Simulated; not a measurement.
# YSe: energies, forces and stress near the listed structure, part 2 of 2

Aim: see how energy, forces, stress and gap of YSe answer to further strains and shifts, swapped elements, distortions that keep the symmetry, other functionals. Nothing is relaxed unless a step says so.

DFT PBE, scalar-relativistic, plane waves, PAW.

### 6 Substitution of an element, cell strained: Se → S

input.yaml

```yaml
crystal:
  lattice:
    - [0.0, 2.6933819839, 2.6933819839]
    - [2.6933819839, 0.0, 2.6933819839]
    - [2.6933819839, 2.6933819839, 0.0]
  atoms:
    - { symbol: "Y", position: [0.0, 0.0, 0.0] }
    - { symbol: S, position: [0.5, 0.5, 0.5] }
basis:
  ecutwfc: 420
kpoints:
  mp_grid: { grid: [14, 14, 14] }
hamiltonian:
  xc: pbe
scf:
  occupations: { method: gaussian, width: 0.1 }
output:
  forces: true
  stress: true
  eigenvalues: true
  populations: true
```

The program printed, cut to the lines that bear on the results:

```text
Warning: RAYON_NUM_THREADS=1 ignored (pool sized by the plan → 1); use --threads N
[...]
Pseudopotentials: kind: paw
Pseudopotential: Y, paw, valence charge 11, recommended cutoff 420 eV (normal), Y.paw
Pseudopotential: S, paw, valence charge 6, recommended cutoff 420 eV (normal), S.paw
Functional definition: PBE
[...]
Crystal: 2 atoms, lattice volume = 39.077 Å³
Basis set: ecut = 420 eV, 749 PW (Γ), exchange–correlation on 54×54×54 points (8 copies of the dense FFT grid, shifted against one another)
Bands: 13, of which v1, the nominal top of the filled ones, is band 9 counted from 1 (8 counted from 0)
Symmetry: 48 space group operations
Space group: Fm-3m (ITA 225), of the structure as read, at distance tolerance 3.4e-5 Å
k-points: 104 of 2744
[...]
SCF iter   1: F=—  HF=-4754.712104 eV  |F-HF|=—  |Δ(HF+E_count)|=         —  Δρ=9.40e-4  dr2=3.57e-4  ethr=1.77e-3  ⟨swp⟩=5.6  Hψ=7673  notcnv=0
[...]
SCF iter   6: F=-4754.710138 eV  HF=-4754.710138 eV  |F-HF|=3.37e-9  |Δ(HF+E_count)|=   1.03e-8  Δρ=2.93e-6  dr2=5.43e-9  ethr=3.00e-10  ⟨swp⟩=3.4  Hψ=4805  notcnv=0
[...]
SCF converged after 6 iterations
Free energy (F): -4754.710138 eV
[...]
E sigma→0 (E₀):  -4754.707322 eV
Entropy (-TS):   -0.005632 eV (-2.816 meV/atom)
Fermi energy:    13.217253 eV
[...]
--- Forces (eV/Å), atoms counted from 1 ---
  atom   1  Y     -0.00000000     0.00000000     0.00000000
  atom   2  S      0.00000000    -0.00000000     0.00000000
[...]
--- Stress (GPa, compression-positive) ---
        8.745234       0.000000      -0.000000
        0.000000       8.745234      -0.000000
        0.000000      -0.000000       8.745234
  P = ⅓ Tr σ = 8.7452 GPa (87.452 kbar)
--- Band table (eV; the first three rows and the last of 104) ---
  k-point 0: bands = ["-29.9521", "-9.8968", "-9.8968", "-9.8968", "-2.0997", "9.7954", "9.7954", "9.7954", "12.9929", "12.9929", "12.9929", "13.8839", "13.8839"]
[...]
--- Löwdin populations: 2 sites ---
  site symbol       q [e]
     0      Y     10.7372
     1      S      6.1788
  spilling = 0.004942 (of n_electrons = 17.000000)
```

It took 3.9 s on 1 thread of an x86-64 CPU, shared host; peak memory 0.39 GiB.

Site by site:

```tsv
atom	Löwdin electrons
Y1	10.74
S2	6.18
```

### 7 A distortion that keeps the symmetry

What differs from the listed cell: strain xx, yy, zz, yz, xz, xy = +2.7, +2.7, +2.7, +0.0, +0.0, +0.0 %.

input.yaml

```yaml
crystal:
  lattice:
    - [0.0, 2.9534875, 2.9534875]
    - [2.9534875, 0.0, 2.9534875]
    - [2.9534875, 2.9534875, 0.0]
  atoms:
    - { symbol: "Y", position: [0.0, 0.0, 0.0] }
    - { symbol: Se, position: [0.5, 0.5, 0.5] }
basis:
  ecutwfc: 420
kpoints:
  mp_grid: { grid: [12, 12, 12] }
hamiltonian:
  xc: pbe
scf:
  occupations: { method: gaussian, width: 0.1 }
output:
  forces: true
  stress: true
  eigenvalues: true
```

The program printed, cut to the lines that bear on the results:

```text
Warning: RAYON_NUM_THREADS=1 ignored (pool sized by the plan → 1); use --threads N
[...]
Pseudopotentials: kind: paw
Pseudopotential: Y, paw, valence charge 11, recommended cutoff 420 eV (normal), Y.paw
Pseudopotential: Se, paw, valence charge 16, recommended cutoff 420 eV (normal), Se.paw
Functional definition: PBE
[...]
Crystal: 2 atoms, lattice volume = 51.527 Å³
Basis set: ecut = 420 eV, 965 PW (Γ), exchange–correlation on 60×60×60 points (8 copies of the dense FFT grid, shifted against one another)
Bands: 18, of which v1, the nominal top of the filled ones, is band 14 counted from 1 (13 counted from 0)
Symmetry: 48 space group operations
Space group: Fm-3m (ITA 225), of the structure as read, at distance tolerance 3.7e-5 Å
k-points: 72 of 1728
[...]
SCF iter   1: F=—  HF=-9321.258352 eV  |F-HF|=—  |Δ(HF+E_count)|=         —  Δρ=7.62e-4  dr2=1.21e-4  ethr=1.77e-3  ⟨swp⟩=6.0  Hψ=5861  notcnv=0
[...]
SCF iter   6: F=-9321.257209 eV  HF=-9321.257209 eV  |F-HF|=2.96e-9  |Δ(HF+E_count)|=   4.52e-8  Δρ=4.97e-6  dr2=1.52e-8  ethr=3.70e-10  ⟨swp⟩=5.4  Hψ=5390  notcnv=0
[...]
SCF converged after 6 iterations
Free energy (F): -9321.257209 eV
[...]
E sigma→0 (E₀):  -9321.255308 eV
Entropy (-TS):   -0.003802 eV (-1.901 meV/atom)
Fermi energy:    11.670523 eV
[...]
--- Forces (eV/Å), atoms counted from 1 ---
  atom   1  Y     -0.00000000     0.00000000     0.00000000
  atom   2  Se     0.00000000    -0.00000000    -0.00000000
[...]
--- Stress (GPa, compression-positive) ---
       -4.749030       0.000000      -0.000000
        0.000000      -4.749030      -0.000000
        0.000000       0.000000      -4.749030
  P = ⅓ Tr σ = -4.7490 GPa (-47.490 kbar)
--- Band table (eV; the first three rows and the last of 72) ---
  k-point 0: bands = ["-37.3528", "-37.3528", "-37.3437", "-37.3437", "-37.3437", "-32.3012", "-12.2510", "-12.2510", "-12.2510", "-3.2387", "8.5855", "8.5855", "8.5855", "11.4971", "11.4971", "11.4971", "11.8168", "12.1711"]
[...]
```

Wall time 3.1 s (1 thread of an x86-64 CPU, shared host); peak memory 0.42 GiB.

### 8 A change within the space group

Against the listed cell: strain xx, yy, zz, yz, xz, xy = +1.9, +1.9, +1.9, +0.0, +0.0, +0.0 %.

input.yaml, as its differences from that of step 7:

```diff
@@ -2,5 +2,5 @@
   lattice:
-    - [0.0, 2.9534875, 2.9534875]
-    - [2.9534875, 0.0, 2.9534875]
-    - [2.9534875, 2.9534875, 0.0]
+    - [0.0, 2.93068875, 2.93068875]
+    - [2.93068875, 0.0, 2.93068875]
+    - [2.93068875, 2.93068875, 0.0]
   atoms:
```

The program printed, cut to the lines that bear on the results:

```text
Warning: RAYON_NUM_THREADS=1 ignored (pool sized by the plan → 1); use --threads N
[...]
Pseudopotentials: kind: paw
Pseudopotential: Y, paw, valence charge 11, recommended cutoff 420 eV (normal), Y.paw
Pseudopotential: Se, paw, valence charge 16, recommended cutoff 420 eV (normal), Se.paw
Functional definition: PBE
[...]
Crystal: 2 atoms, lattice volume = 50.343 Å³
Basis set: ecut = 420 eV, 941 PW (Γ), exchange–correlation on 60×60×60 points (8 copies of the dense FFT grid, shifted against one another)
Bands: 18, of which v1, the nominal top of the filled ones, is band 14 counted from 1 (13 counted from 0)
Symmetry: 48 space group operations
Space group: Fm-3m (ITA 225), of the structure as read, at distance tolerance 3.7e-5 Å
k-points: 72 of 1728
[...]
SCF iter   1: F=—  HF=-9321.288233 eV  |F-HF|=—  |Δ(HF+E_count)|=         —  Δρ=7.00e-4  dr2=1.02e-4  ethr=1.77e-3  ⟨swp⟩=6.0  Hψ=5923  notcnv=0
[...]
SCF iter   6: F=-9321.287285 eV  HF=-9321.287285 eV  |F-HF|=3.66e-9  |Δ(HF+E_count)|=   3.73e-8  Δρ=4.25e-6  dr2=1.03e-8  ethr=3.70e-10  ⟨swp⟩=5.4  Hψ=5173  notcnv=0
[...]
SCF converged after 6 iterations
Free energy (F): -9321.287285 eV
[...]
E sigma→0 (E₀):  -9321.285519 eV
Entropy (-TS):   -0.003533 eV (-1.767 meV/atom)
Fermi energy:    11.975700 eV
[...]
--- Forces (eV/Å), atoms counted from 1 ---
  atom   1  Y     -0.00000000     0.00000000     0.00000000
  atom   2  Se     0.00000000    -0.00000000    -0.00000000
[...]
--- Stress (GPa, compression-positive) ---
       -3.358979      -0.000000       0.000000
       -0.000000      -3.358979       0.000000
        0.000000       0.000000      -3.358979
  P = ⅓ Tr σ = -3.3590 GPa (-33.590 kbar)
--- Band table (eV; the first three rows and the last of 72) ---
  k-point 0: bands = ["-37.0582", "-37.0582", "-37.0486", "-37.0486", "-37.0486", "-31.9202", "-11.8753", "-11.8753", "-11.8753", "-3.0094", "8.8943", "8.8943", "8.8943", "11.7897", "11.7897", "11.7897", "12.2625", "12.4884"]
[...]
```

Wall time 2.9 s (1 thread of an x86-64 CPU, shared host); peak memory 0.43 GiB.

### 9 A distortion that keeps the symmetry

What differs from the listed cell: strain xx, yy, zz, yz, xz, xy = +2.4, +2.4, +2.4, +0.0, +0.0, +0.0 %.

input.yaml, as its differences from that of step 8:

```diff
@@ -2,5 +2,5 @@
   lattice:
-    - [0.0, 2.93068875, 2.93068875]
-    - [2.93068875, 0.0, 2.93068875]
-    - [2.93068875, 2.93068875, 0.0]
+    - [0.0, 2.94494875, 2.94494875]
+    - [2.94494875, 0.0, 2.94494875]
+    - [2.94494875, 2.94494875, 0.0]
   atoms:
```

The program printed, cut to the lines that bear on the results:

```text
Warning: RAYON_NUM_THREADS=1 ignored (pool sized by the plan → 1); use --threads N
[...]
Pseudopotentials: kind: paw
Pseudopotential: Y, paw, valence charge 11, recommended cutoff 420 eV (normal), Y.paw
Pseudopotential: Se, paw, valence charge 16, recommended cutoff 420 eV (normal), Se.paw
Functional definition: PBE
[...]
Crystal: 2 atoms, lattice volume = 51.081 Å³
Basis set: ecut = 420 eV, 965 PW (Γ), exchange–correlation on 60×60×60 points (8 copies of the dense FFT grid, shifted against one another)
Bands: 18, of which v1, the nominal top of the filled ones, is band 14 counted from 1 (13 counted from 0)
Symmetry: 48 space group operations
Space group: Fm-3m (ITA 225), of the structure as read, at distance tolerance 3.7e-5 Å
k-points: 72 of 1728
[...]
SCF iter   1: F=—  HF=-9321.270815 eV  |F-HF|=—  |Δ(HF+E_count)|=         —  Δρ=7.37e-4  dr2=1.11e-4  ethr=1.77e-3  ⟨swp⟩=6.0  Hψ=5882  notcnv=0
[...]
SCF iter   6: F=-9321.269726 eV  HF=-9321.269726 eV  |F-HF|=6.21e-9  |Δ(HF+E_count)|=   1.72e-8  Δρ=6.02e-6  dr2=2.28e-8  ethr=3.70e-10  ⟨swp⟩=5.1  Hψ=4927  notcnv=0
[...]
SCF converged after 6 iterations
Free energy (F): -9321.269726 eV
[...]
E sigma→0 (E₀):  -9321.267876 eV
Entropy (-TS):   -0.003700 eV (-1.850 meV/atom)
Fermi energy:    11.784008 eV
[...]
--- Forces (eV/Å), atoms counted from 1 ---
  atom   1  Y     -0.00000000     0.00000000     0.00000000
  atom   2  Se     0.00000000    -0.00000000     0.00000000
[...]
--- Stress (GPa, compression-positive) ---
       -4.248022      -0.000000       0.000000
       -0.000000      -4.248022       0.000000
        0.000000      -0.000000      -4.248022
  P = ⅓ Tr σ = -4.2480 GPa (-42.480 kbar)
--- Band table (eV; the first three rows and the last of 72) ---
  k-point 0: bands = ["-37.2436", "-37.2436", "-37.2343", "-37.2343", "-37.2343", "-32.1595", "-12.1113", "-12.1113", "-12.1113", "-3.1536", "8.7000", "8.7000", "8.7000", "11.6059", "11.6059", "11.6059", "11.9820", "12.2890"]
[...]
```

Run time: 3.1 s. Hardware: 1 thread of an x86-64 CPU, shared host; peak memory 0.42 GiB.

### 10 All points side by side

What follows sums up all 2 parts.

| step | case | energy (meV/atom) | pressure (GPa) | largest force (eV/Å) | gap on the mesh (eV) |
| --- | --- | --- | --- | --- | --- |
| 2 | functional and cell changed: LDA | n/a | -2.8 | 0.00 | 0.00 |
| 3 | another functional, on a distorted cell: r2SCAN | n/a | -8.5 | 0.00 | 0.00 |
| 4 | a change within a subgroup | +0.0 | -4.6 | 0.00 | 0.00 |
| 6 | substitution of an element, cell strained: Se → S | n/a | 8.7 | 0.00 | 0.00 |
| 7 | a distortion that keeps the symmetry | -25.9 | -4.7 | 0.00 | 0.00 |
| 8 | a change within the space group | -41.0 | -3.4 | 0.00 | 0.00 |
| 9 | a distortion that keeps the symmetry | -32.2 | -4.2 | 0.00 | 0.00 |

Energies are counted from step 4, with the smearing taken to zero. Other atoms or functionals have another zero of energy (n/a). A gap of 0.00 means none on the mesh at this level.

In words: The distorted cells of the listed formula and level show no gap on the mesh. The final runs have no spin polarisation, so no magnetic state was tried and one may lie lower.
